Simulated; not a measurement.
# C₁₃H₁₇FOTi: one molecule under many settings, part 2 of 2

Gaussian basis; the settings change from run to run. Earlier steps stand in the parts before.

## (6) PBE0-DH/def2-SVP

Set apart from the defaults: charge -1, multiplicity 2, atoms shaken by 0.08 Å, the search for lower states set to light.

Contents of in.yaml:

```yaml
crystal:
  periodic: [false, false, false]
  atoms:
    - {symbol: C, position_ang: [-1.946426, -1.130614, 1.519140]}
    - {symbol: O, position_ang: [-1.371828, -0.194323, 0.855987]}
    - {symbol: Ti, position_ang: [-0.077340, -0.018460, -0.183718]}
    - {symbol: F, position_ang: [-0.416020, -1.453134, -1.241892]}
    - {symbol: C, position_ang: [0.975815, 1.927129, -1.122281]}
    - {symbol: C, position_ang: [-0.376786, 2.281449, -0.645437]}
    - {symbol: C, position_ang: [-1.381267, 1.453207, -1.229609]}
    - {symbol: C, position_ang: [-0.828193, 0.803563, -2.206807]}
    - {symbol: C, position_ang: [-1.447601, 0.114271, -3.245429]}
    - {symbol: C, position_ang: [0.579054, 1.076366, -2.244899]}
    - {symbol: C, position_ang: [1.971090, -1.800357, 0.207136]}
    - {symbol: C, position_ang: [2.517109, -0.312213, -0.071533]}
    - {symbol: C, position_ang: [1.871126, 0.214943, 1.060842]}
    - {symbol: C, position_ang: [1.148292, -0.466265, 1.917498]}
    - {symbol: C, position_ang: [0.619812, 0.085765, 3.335393]}
    - {symbol: C, position_ang: [1.045436, -1.678069, 1.288400]}
    - {symbol: H, position_ang: [-1.572152, -1.507023, 2.530897]}
    - {symbol: H, position_ang: [-2.037402, -2.136862, 0.646971]}
    - {symbol: H, position_ang: [-2.894562, -0.955126, 1.828628]}
    - {symbol: H, position_ang: [1.820263, 2.347284, -0.921486]}
    - {symbol: H, position_ang: [-0.493091, 2.891551, 0.350757]}
    - {symbol: H, position_ang: [-2.352220, 1.710606, -0.860109]}
    - {symbol: H, position_ang: [-1.380482, 0.410434, -4.391807]}
    - {symbol: H, position_ang: [-2.550074, 0.096317, -3.142549]}
    - {symbol: H, position_ang: [-1.212669, -0.941614, -3.245688]}
    - {symbol: H, position_ang: [1.235376, 0.721891, -3.069708]}
    - {symbol: H, position_ang: [1.920407, -2.562599, -0.677596]}
    - {symbol: H, position_ang: [3.007879, -0.150767, -0.828639]}
    - {symbol: H, position_ang: [2.232834, 1.313290, 1.205915]}
    - {symbol: H, position_ang: [-0.541956, 0.470080, 3.216697]}
    - {symbol: H, position_ang: [1.376882, 0.714749, 3.745613]}
    - {symbol: H, position_ang: [0.296110, -0.908637, 3.840712]}
    - {symbol: H, position_ang: [0.535225, -2.510353, 1.729261]}
basis:
  gaussian: {orbitals: def2-SVP}
total_charge: -1
magnetization: {spin_polarized: true, initial_magnetization: 1}
hamiltonian: {xc: {name: PBE0-DH}}
scf: {lower_state_search: light}
output: {forces: true}
```

On the command line:

```sh
$ dft run in.yaml --threads 11 --pin off --events-out ev --progress --plain --max-ram 174080MiB --backend cuda --devices 0, --max-vram 75GiB
```

Log:

```text
Functional definition: PBE0-DH
  name "PBE0-DH"
  cite "Brémond & Adamo, J. Chem. Phys. 135, 024106 (2011) doi:10.1063/1.3604569"
  cite "Perdew, Burke & Ernzerhof, Phys. Rev. Lett. 77, 3865 (1996) doi:10.1103/PhysRevLett.77.3865"
  parameter a = 1/2
  parameter c = 1/8
  exchange = (1 - a)*pbe_x + a*exact_x
  correlation = (1 - c)*pbe_c + c*(mp2_os + mp2_ss)
3379 factors; integrals over basis functions are off by at most 1.4e-3 eV
mean field evaluation 1: about -41561.3054 eV, gradient 5.4e1 eV
mean field evaluation 2: about -41561.5696 eV, gradient 5.4e1 eV
mean field evaluation 4: about -41573.0040 eV, gradient 2.9e1 eV
mean field evaluation 8: about -41577.4354 eV, gradient 1.4e0 eV
mean field evaluation 16: about -41577.5225 eV, gradient 1.8e-1 eV
mean field evaluation 32: about -41577.5522 eV, gradient 8.4e-2 eV
mean field evaluation 64: about -41576.9396 eV, gradient 3.4e0 eV
mean field -41577.55423313 eV, -1527.9469357891 hartree, gradient 5.1e-6 eV, S^2 0.758156; 8 other end points of the search recorded, 0 dependent functions left out
20 core orbitals not correlated: weight in the atoms' cores, before any rotation towards them, 1.000 or more for the frozen orbitals, at most 0.000 for the correlated occupied ones
reference -41577.55427661 eV, -1527.9469373869 hartree; 48, 47 occupied and 258, 259 virtual orbitals, 3379 factors
second order -85.31968368 eV of doubles, -0.00000000 eV of singles
the calculation of the forces begins
Total energy: -41588.21923707 eV, -1528.3388674549 hartree
Atom 0 at    -1.946426    -1.130614     1.519140 Å, force     0.615249    -6.669461    -1.691600 eV/Å
Atom 1 at    -1.371828    -0.194323     0.855987 Å, force    -3.696214     2.035374     4.140465 eV/Å
Atom 2 at    -0.077340    -0.018460    -0.183718 Å, force     6.825909     1.033558    -3.732394 eV/Å
Atom 3 at    -0.416020    -1.453134    -1.241892 Å, force    -0.676218    -1.818681    -0.695864 eV/Å
Atom 4 at     0.975815     1.927129    -1.122281 Å, force   -10.464937    -2.903218    -3.801632 eV/Å
Atom 5 at    -0.376786     2.281449    -0.645437 Å, force     2.461252     0.802562     3.455684 eV/Å
Atom 6 at    -1.381267     1.453207    -1.229609 Å, force    -1.050993     6.008392     4.270494 eV/Å
Atom 7 at    -0.828193     0.803563    -2.206807 Å, force     4.487081     0.082868    -3.754461 eV/Å
Atom 8 at    -1.447601     0.114271    -3.245429 Å, force    -3.441261    -2.435248    -4.926776 eV/Å
Atom 9 at     0.579054     1.076366    -2.244899 Å, force     1.629302     0.471690     0.382378 eV/Å
Atom 10 at     1.971090    -1.800357     0.207136 Å, force     0.077780     2.472871    -2.843734 eV/Å
Atom 11 at     2.517109    -0.312213    -0.071533 Å, force    -9.051473    -9.388617    10.733969 eV/Å
Atom 12 at     1.871126     0.214943     1.060842 Å, force     6.161778     9.479705    -2.653048 eV/Å
Atom 13 at     1.148292    -0.466265     1.917498 Å, force    -2.289765     0.378292     4.442260 eV/Å
Atom 14 at     0.619812     0.085765     3.335393 Å, force    -4.172856    -3.837933    -3.507548 eV/Å
Atom 15 at     1.045436    -1.678069     1.288400 Å, force     1.365430    -3.579886    -0.548828 eV/Å
Atom 16 at    -1.572152    -1.507023     2.530897 Å, force     0.976641     0.243432    -1.153387 eV/Å
Atom 17 at    -2.037402    -2.136862     0.646971 Å, force     0.126236     2.095626     3.012467 eV/Å
Atom 18 at    -2.894562    -0.955126     1.828628 Å, force    -4.161926     1.137028     0.514366 eV/Å
Atom 19 at     1.820263     2.347284    -0.921486 Å, force     5.608248     2.547913     1.479950 eV/Å
Atom 20 at    -0.493091     2.891551     0.350757 Å, force    -0.112502    -1.184494    -1.953008 eV/Å
Atom 21 at    -2.352220     1.710606    -0.860109 Å, force    -1.011587    -0.872952    -0.377521 eV/Å
Atom 22 at    -1.380482     0.410434    -4.391807 Å, force     0.623951     0.159234     2.329041 eV/Å
Atom 23 at    -2.550074     0.096317    -3.142549 Å, force     0.147463     0.127935     0.302529 eV/Å
Atom 24 at    -1.212669    -0.941614    -3.245688 Å, force     0.467346    -0.586476     0.126242 eV/Å
Atom 25 at     1.235376     0.721891    -3.069708 Å, force    -0.409194    -0.045712     0.780785 eV/Å
Atom 26 at     1.920407    -2.562599    -0.677596 Å, force     0.086370     1.156820     2.075425 eV/Å
Atom 27 at     3.007879    -0.150767    -0.828639 Å, force     5.583814     2.814238    -8.150320 eV/Å
Atom 28 at     2.232834     1.313290     1.205915 Å, force    -1.094443    -1.446166     0.573651 eV/Å
Atom 29 at    -0.541956     0.470080     3.216697 Å, force     3.236030     0.138210     0.123810 eV/Å
Atom 30 at     1.376882     0.714749     3.745613 Å, force     0.228295     0.584152     0.912332 eV/Å
Atom 31 at     0.296110    -0.908637     3.840712 Å, force     1.425213     1.673682     0.170398 eV/Å
Atom 32 at     0.535225    -2.510353     1.729261 Å, force    -0.500019    -0.674737    -0.036122 eV/Å
Dipole moment:    -0.176286     0.420251     0.202810 e Å
```

Run time: 14 s. Hardware: 1 × H100 with 11 threads of AMD EPYC 7R13, shared host; peak host memory 3.8 GiB.

Largest force 16.891 eV/Å, ⟨S²⟩ 0.758.

## (7) B3LYP/x2c-TZVPPall

Set apart from the defaults: atoms shaken by 0.03 Å.

Contents of in.yaml:

```yaml
crystal:
  periodic: [false, false, false]
  atoms:
    - {symbol: C, position_ang: [-2.078695, -1.144146, 1.490660]}
    - {symbol: O, position_ang: [-1.407686, -0.061966, 0.878547]}
    - {symbol: Ti, position_ang: [0.037105, -0.114329, -0.190108]}
    - {symbol: F, position_ang: [-0.550764, -1.618187, -1.150284]}
    - {symbol: C, position_ang: [0.868093, 1.870817, -1.158824]}
    - {symbol: C, position_ang: [-0.287802, 2.219148, -0.513336]}
    - {symbol: C, position_ang: [-1.314810, 1.644687, -1.262435]}
    - {symbol: C, position_ang: [-0.856537, 0.860131, -2.336639]}
    - {symbol: C, position_ang: [-1.577332, 0.058339, -3.318739]}
    - {symbol: C, position_ang: [0.659023, 1.037499, -2.265510]}
    - {symbol: C, position_ang: [1.871278, -1.633527, 0.146486]}
    - {symbol: C, position_ang: [2.317268, -0.375585, -0.028089]}
    - {symbol: C, position_ang: [1.973046, 0.411228, 1.089356]}
    - {symbol: C, position_ang: [1.197199, -0.439324, 1.956406]}
    - {symbol: C, position_ang: [0.572649, -0.001654, 3.225171]}
    - {symbol: C, position_ang: [1.083231, -1.716600, 1.283987]}
    - {symbol: H, position_ang: [-1.508635, -1.528533, 2.375528]}
    - {symbol: H, position_ang: [-2.194197, -1.934537, 0.794360]}
    - {symbol: H, position_ang: [-3.037669, -0.813201, 1.831691]}
    - {symbol: H, position_ang: [1.878427, 2.261337, -0.934205]}
    - {symbol: H, position_ang: [-0.332376, 2.813310, 0.308328]}
    - {symbol: H, position_ang: [-2.325273, 1.614888, -0.974287]}
    - {symbol: H, position_ang: [-1.445376, 0.455038, -4.306910]}
    - {symbol: H, position_ang: [-2.663815, 0.058687, -3.136159]}
    - {symbol: H, position_ang: [-1.210244, -0.958894, -3.286083]}
    - {symbol: H, position_ang: [1.230000, 0.584633, -2.931943]}
    - {symbol: H, position_ang: [1.951982, -2.386019, -0.618443]}
    - {symbol: H, position_ang: [3.033536, -0.016755, -0.831818]}
    - {symbol: H, position_ang: [2.251381, 1.423285, 1.371624]}
    - {symbol: H, position_ang: [-0.376990, 0.466924, 3.046760]}
    - {symbol: H, position_ang: [1.238240, 0.585837, 3.807383]}
    - {symbol: H, position_ang: [0.435645, -0.947383, 3.835324]}
    - {symbol: H, position_ang: [0.422502, -2.497851, 1.636123]}
basis:
  gaussian: {orbitals: x2c-TZVPPall}
hamiltonian: {xc: {name: B3LYP}}
output: {forces: true}
```

Launched as before.

Log:

```text
Functional definition: B3LYP
  name "B3LYP"
  cite "Stephens, Devlin, Chabalowski & Frisch, J. Phys. Chem. 98, 11623 (1994) doi:10.1021/j100096a001"
  cite "Becke, Phys. Rev. A 38, 3098 (1988) doi:10.1103/PhysRevA.38.3098"
  cite "Lee, Yang & Parr, Phys. Rev. B 37, 785 (1988) doi:10.1103/PhysRevB.37.785"
  cite "Vosko, Wilk & Nusair, Can. J. Phys. 58, 1200 (1980) doi:10.1139/p80-159"
  parameter a0 = 0.2
  parameter ax = 0.72
  parameter ac = 0.81
  exchange = (1 - a0 - ax)*slater_x + ax*b88_x + a0*exact_x
  correlation = (1 - ac)*vwn_rpa_c + ac*lyp_c
4142 factors; their error is unknown
mean field evaluation 1: about -41738.7528 eV, gradient 1.3e2 eV
mean field evaluation 2: about -41356.4886 eV, gradient 5.3e2 eV
mean field evaluation 4: about -41750.4202 eV, gradient 1.3e2 eV
mean field evaluation 8: about -41775.9477 eV, gradient 1.9e0 eV
mean field evaluation 16: about -41775.9608 eV, gradient 1.1e-1 eV
mean field -41775.96084752 eV, -1535.2382443829 hartree, gradient 7.0e-5 eV, S^2 0.000000; 0 other end points of the search recorded, 0 dependent functions left out
the calculation of the forces begins
reference -41775.96128351 eV, -1535.2382604054 hartree; 67, 67 occupied and 700, 700 virtual orbitals, 4142 factors
Total energy: -41775.96128351 eV, -1535.2382604054 hartree
Relativity: scalar
Atom 0 at    -2.078695    -1.144146     1.490660 Å, force     1.164201     0.556725     1.054278 eV/Å
Atom 1 at    -1.407686    -0.061966     0.878547 Å, force    -1.100802    -0.188635     0.922038 eV/Å
Atom 2 at     0.037105    -0.114329    -0.190108 Å, force     0.281828    -0.276979    -1.279485 eV/Å
Atom 3 at    -0.550764    -1.618187    -1.150284 Å, force     0.210062     0.268920     0.163689 eV/Å
Atom 4 at     0.868093     1.870817    -1.158824 Å, force     3.834365     0.500390    -1.281936 eV/Å
Atom 5 at    -0.287802     2.219148    -0.513336 Å, force    -0.359775    -1.139937    -1.876444 eV/Å
Atom 6 at    -1.314810     1.644687    -1.262435 Å, force    -1.121082    -1.030572    -0.731831 eV/Å
Atom 7 at    -0.856537     0.860131    -2.336639 Å, force     3.394552     1.754262     1.380367 eV/Å
Atom 8 at    -1.577332     0.058339    -3.318739 Å, force    -1.012823    -0.254084     0.152211 eV/Å
Atom 9 at     0.659023     1.037499    -2.265510 Å, force    -6.118840     1.252493     2.578059 eV/Å
Atom 10 at     1.871278    -1.633527     0.146486 Å, force    -0.781659    -2.541115    -1.322377 eV/Å
Atom 11 at     2.317268    -0.375585    -0.028089 Å, force     3.561286     2.795883    -1.451901 eV/Å
Atom 12 at     1.973046     0.411228     1.089356 Å, force    -0.970685    -0.603377     1.689600 eV/Å
Atom 13 at     1.197199    -0.439324     1.956406 Å, force     0.626673     0.196906    -1.493594 eV/Å
Atom 14 at     0.572649    -0.001654     3.225171 Å, force    -0.062958    -2.607974     0.620067 eV/Å
Atom 15 at     1.083231    -1.716600     1.283987 Å, force    -0.411906     1.269563     1.912746 eV/Å
Atom 16 at    -1.508635    -1.528533     2.375528 Å, force    -0.448454     0.231256    -0.578942 eV/Å
Atom 17 at    -2.194197    -1.934537     0.794360 Å, force    -0.173243    -0.902708    -0.728336 eV/Å
Atom 18 at    -3.037669    -0.813201     1.831691 Å, force    -0.693537     0.223555     0.236883 eV/Å
Atom 19 at     1.878427     2.261337    -0.934205 Å, force    -0.830237    -0.341452     0.109459 eV/Å
Atom 20 at    -0.332376     2.813310     0.308328 Å, force    -0.402230     1.513405     2.129507 eV/Å
Atom 21 at    -2.325273     1.614888    -0.974287 Å, force    -1.074831     0.228152     0.336180 eV/Å
Atom 22 at    -1.445376     0.455038    -4.306910 Å, force     0.204973     0.173207    -0.650822 eV/Å
Atom 23 at    -2.663815     0.058687    -3.136159 Å, force     0.354321    -0.114076     0.076089 eV/Å
Atom 24 at    -1.210244    -0.958894    -3.286083 Å, force    -0.061166    -0.330167    -0.105000 eV/Å
Atom 25 at     1.230000     0.584633    -2.931943 Å, force     2.996218    -1.638102    -2.484663 eV/Å
Atom 26 at     1.951982    -2.386019    -0.618443 Å, force     0.011289    -0.231663     0.079911 eV/Å
Atom 27 at     3.033536    -0.016755    -0.831818 Å, force    -1.203750    -0.680774     1.050269 eV/Å
Atom 28 at     2.251381     1.423285     1.371624 Å, force    -0.014976    -0.277454    -0.424287 eV/Å
Atom 29 at    -0.376990     0.466924     3.046760 Å, force    -0.396255     0.342320     0.205202 eV/Å
Atom 30 at     1.238240     0.585837     3.807383 Å, force     0.452126     0.894260     0.368353 eV/Å
Atom 31 at     0.435645    -0.947383     3.835324 Å, force    -0.267266     1.111205    -0.426653 eV/Å
Atom 32 at     0.422502    -2.497851     1.636123 Å, force     0.414580    -0.153432    -0.228638 eV/Å
Dipole moment:     0.213970     0.215690     0.228548 e Å
```

Run time: 9 s. Hardware: 1 × H100 with 11 threads of AMD EPYC 7R13, shared host.

Largest force 6.757 eV/Å, dipole 1.83 D.

## (8) BHLYP/ANO-RCC-VTZP

This run has D3(BJ) dispersion.

Contents of in.yaml:

```yaml
crystal:
  periodic: [false, false, false]
  atoms:
    - {symbol: C, position_ang: [-2.063624, -1.134852, 1.501738]}
    - {symbol: O, position_ang: [-1.418332, -0.054948, 0.907989]}
    - {symbol: Ti, position_ang: [0.050800, -0.106290, -0.218859]}
    - {symbol: F, position_ang: [-0.505998, -1.574709, -1.163393]}
    - {symbol: C, position_ang: [0.898398, 1.901403, -1.195305]}
    - {symbol: C, position_ang: [-0.302465, 2.217281, -0.531801]}
    - {symbol: C, position_ang: [-1.354853, 1.591743, -1.236265]}
    - {symbol: C, position_ang: [-0.818617, 0.872212, -2.313161]}
    - {symbol: C, position_ang: [-1.571636, 0.053307, -3.297382]}
    - {symbol: C, position_ang: [0.588369, 1.042453, -2.266558]}
    - {symbol: C, position_ang: [1.857111, -1.661346, 0.108898]}
    - {symbol: C, position_ang: [2.402287, -0.379223, -0.019083]}
    - {symbol: C, position_ang: [1.979137, 0.381517, 1.103308]}
    - {symbol: C, position_ang: [1.201684, -0.444344, 1.937768]}
    - {symbol: C, position_ang: [0.594123, -0.041777, 3.236551]}
    - {symbol: C, position_ang: [1.100988, -1.698070, 1.298430]}
    - {symbol: H, position_ang: [-1.520623, -1.514533, 2.378421]}
    - {symbol: H, position_ang: [-2.179642, -1.965425, 0.793877]}
    - {symbol: H, position_ang: [-3.060525, -0.823839, 1.836180]}
    - {symbol: H, position_ang: [1.884059, 2.243028, -0.922983]}
    - {symbol: H, position_ang: [-0.403997, 2.822407, 0.356678]}
    - {symbol: H, position_ang: [-2.393818, 1.595978, -0.946431]}
    - {symbol: H, position_ang: [-1.417852, 0.430687, -4.311938]}
    - {symbol: H, position_ang: [-2.641060, 0.074985, -3.084995]}
    - {symbol: H, position_ang: [-1.241794, -0.987154, -3.262572]}
    - {symbol: H, position_ang: [1.296930, 0.590171, -2.945979]}
    - {symbol: H, position_ang: [1.932426, -2.458932, -0.613457]}
    - {symbol: H, position_ang: [3.027662, -0.030724, -0.826312]}
    - {symbol: H, position_ang: [2.244405, 1.406382, 1.316622]}
    - {symbol: H, position_ang: [-0.361639, 0.465469, 3.082076]}
    - {symbol: H, position_ang: [1.255574, 0.639282, 3.775435]}
    - {symbol: H, position_ang: [0.416282, -0.910510, 3.871957]}
    - {symbol: H, position_ang: [0.526261, -2.541637, 1.650535]}
basis:
  gaussian: {orbitals: ANO-RCC-VTZP}
hamiltonian: {xc: {name: BHLYP}, dispersion: d3bj}
```

Launched as before.

Log (excerpt; [...] marks lines left out):

```text
Functional definition: BHLYP
  name "BHLYP"
  cite "Becke, J. Chem. Phys. 98, 1372 (1993) doi:10.1063/1.464304"
  cite "Becke, Phys. Rev. A 38, 3098 (1988) doi:10.1103/PhysRevA.38.3098"
  cite "Lee, Yang & Parr, Phys. Rev. B 37, 785 (1988) doi:10.1103/PhysRevB.37.785"
[...]
5452 factors; their error is unknown
[...]
mean field -41764.89323564 eV, -1534.8315171482 hartree, gradient 4.6e-5 eV, S^2 0.000000; 0 other end points of the search recorded, 0 dependent functions left out
reference -41764.89357633 eV, -1534.8315296684 hartree; 67, 67 occupied and 680, 680 virtual orbitals, 5452 factors
Total energy: -41766.59015093 eV, -1534.8938776350 hartree
Relativity: scalar
```

It took 18 s on 1 × H100 with 11 threads of AMD EPYC 7R13, shared host.

## (9) B3LYP5/def2-mTZVPP

This run has multiplicity 3, coordinates scaled by 1.05, relativity set to scalar.

Contents of in.yaml:

```yaml
crystal:
  periodic: [false, false, false]
  atoms:
    - {symbol: C, position_ang: [-2.166805, -1.191595, 1.576825]}
    - {symbol: O, position_ang: [-1.489249, -0.057695, 0.953388]}
    - {symbol: Ti, position_ang: [0.053340, -0.111604, -0.229802]}
    - {symbol: F, position_ang: [-0.531298, -1.653444, -1.221563]}
    - {symbol: C, position_ang: [0.943318, 1.996473, -1.255070]}
    - {symbol: C, position_ang: [-0.317588, 2.328145, -0.558391]}
    - {symbol: C, position_ang: [-1.422596, 1.671331, -1.298078]}
    - {symbol: C, position_ang: [-0.859548, 0.915823, -2.428819]}
    - {symbol: C, position_ang: [-1.650217, 0.055972, -3.462251]}
    - {symbol: C, position_ang: [0.617788, 1.094575, -2.379885]}
    - {symbol: C, position_ang: [1.949967, -1.744414, 0.114343]}
    - {symbol: C, position_ang: [2.522401, -0.398184, -0.020037]}
    - {symbol: C, position_ang: [2.078093, 0.400593, 1.158474]}
    - {symbol: C, position_ang: [1.261768, -0.466561, 2.034656]}
    - {symbol: C, position_ang: [0.623829, -0.043866, 3.398378]}
    - {symbol: C, position_ang: [1.156038, -1.782973, 1.363352]}
    - {symbol: H, position_ang: [-1.596655, -1.590260, 2.497342]}
    - {symbol: H, position_ang: [-2.288624, -2.063696, 0.833571]}
    - {symbol: H, position_ang: [-3.213551, -0.865031, 1.927989]}
    - {symbol: H, position_ang: [1.978262, 2.355179, -0.969132]}
    - {symbol: H, position_ang: [-0.424197, 2.963527, 0.374512]}
    - {symbol: H, position_ang: [-2.513509, 1.675777, -0.993753]}
    - {symbol: H, position_ang: [-1.488745, 0.452221, -4.527535]}
    - {symbol: H, position_ang: [-2.773113, 0.078734, -3.239244]}
    - {symbol: H, position_ang: [-1.303884, -1.036512, -3.425700]}
    - {symbol: H, position_ang: [1.361776, 0.619679, -3.093278]}
    - {symbol: H, position_ang: [2.029048, -2.581878, -0.644130]}
    - {symbol: H, position_ang: [3.179045, -0.032261, -0.867627]}
    - {symbol: H, position_ang: [2.356626, 1.476701, 1.382453]}
    - {symbol: H, position_ang: [-0.379721, 0.488742, 3.236179]}
    - {symbol: H, position_ang: [1.318352, 0.671246, 3.964207]}
    - {symbol: H, position_ang: [0.437096, -0.956036, 4.065555]}
    - {symbol: H, position_ang: [0.552574, -2.668719, 1.733061]}
basis:
  gaussian: {orbitals: def2-mTZVPP}
magnetization: {spin_polarized: true, initial_magnetization: 2}
hamiltonian: {xc: {name: B3LYP5}, pseudopotentials: {relativity: scalar}}
```

Launched as before.

Log (excerpt; [...] marks lines left out):

```text
Functional definition: B3LYP5
  name "B3LYP5"
  cite "Stephens, Devlin, Chabalowski & Frisch, J. Phys. Chem. 98, 11623 (1994) doi:10.1021/j100096a001"
  cite "Becke, Phys. Rev. A 38, 3098 (1988) doi:10.1103/PhysRevA.38.3098"
  cite "Lee, Yang & Parr, Phys. Rev. B 37, 785 (1988) doi:10.1103/PhysRevB.37.785"
  cite "Vosko, Wilk & Nusair, Can. J. Phys. 58, 1200 (1980) doi:10.1139/p80-159"
[...]
4072 factors; their error is unknown
[...]
mean field -41739.16485158 eV, -1533.8860164733 hartree, gradient 2.1e-5 eV, S^2 2.012882; 8 other end points of the search recorded, 0 dependent functions left out
reference -41739.16527351 eV, -1533.8860319792 hartree; 68, 66 occupied and 345, 347 virtual orbitals, 4072 factors
Total energy: -41739.16527351 eV, -1533.8860319792 hartree
Relativity: scalar
```

Wall time 7.5 s (1 × H100 with 11 threads of AMD EPYC 7R13, shared host).

⟨S²⟩ 2.013.

## (10) All runs side by side

```tsv
level	charge	multiplicity	geometry	functions	energy (eV)	time
PBE0/pcseg-2	0	3	relaxed	744	-41619.032	12 s
B3LYP/6-31G*	0	1	scaled	295	-41629.065	2.3 s
B97M-V/aug-cc-pVDZ	0	1	relaxed	557	-41638.505	6.5 s
B2GP-PLYP/ANO-RCC-VTZP	0	1	relaxed	747	-41753.338	28 s
PBE0-DH/def2-SVP	-1	2	shaken	326	-41588.219	14 s
B3LYP/x2c-TZVPPall	0	1	shaken	767	-41775.961	9 s
BHLYP/ANO-RCC-VTZP	0	1	relaxed	747	-41766.590	18 s
B3LYP5/def2-mTZVPP	0	3	scaled	413	-41739.165	7.5 s
```

## (11) Summary of results

The summary covers parts 1 to 2.

| quantity | value |
| --- | --- |
| runs | 8 |
| quickest | B3LYP/6-31G*, 2.3 s |
| slowest | B2GP-PLYP/ANO-RCC-VTZP, 28 s |
| spread of total energies, same state and geometry | 128.1 eV |

**Reading.** B2GP-PLYP/ANO-RCC-VTZP took 12 times as long as B3LYP/6-31G*. The jobs differ in tasks and options as well as level. Total energies at one charge and spin differ by 128 eV between levels, so only differences within one level mean anything. Some of these runs are scalar-relativistic and others not, which shifts the totals of all-electron atoms past neon by eV; core potentials, where a basis has them, take the core out of the total altogether. At the PBE0-D4/def2-TZVP geometry and in the same state, runs without warnings or point charges leave forces up to 0.36 eV/Å (B97M-V/aug-cc-pVDZ), against 6.8 eV/Å where the atoms were moved.
